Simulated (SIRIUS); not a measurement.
**Au: equation of state with PBEsol**

Au:

```
Au
1.0
    -1.65727    1.65727    1.65727
     1.65727   -1.65727    1.65727
     1.65727    1.65727   -1.65727
Au
1
Direct
  0.00000 0.00000 0.00000
```

This isn't the form of Au at room conditions, which is fcc.

```yaml
Program: SIRIUS 7.12.0
Task: equation of state
Functional: PBEsol
Potentials_or_basis: all-electron FP-LAPW
Cutoff: 169 eV
Basis: apw+lo standard
k_mesh: 11 × 11 × 11
Occupations: fermi-dirac, width 0.05 eV
Spin: no spin polarisation
```

```json
{"Equilibrium volume": "17.07 Å³/atom (rough: see the caveat)", "Bulk modulus": "167 GPa (rough)"}
```

Energy against volume, from the lowest point:
```csv
volume (Å³/atom),energy (meV/atom)
17.115,0.00
17.479,4.85
17.843,16.27
18.207,34.08
18.571,56.95
18.935,84.22
19.299,115.48
```

All runs of the series together: 5.4 min on 1 thread of Arm Neoverse V1, with other jobs on the host.

Caveat: the minimum lies near or beyond the end of the volumes run. The run has no spin-orbit coupling, so splittings on Au are missing.
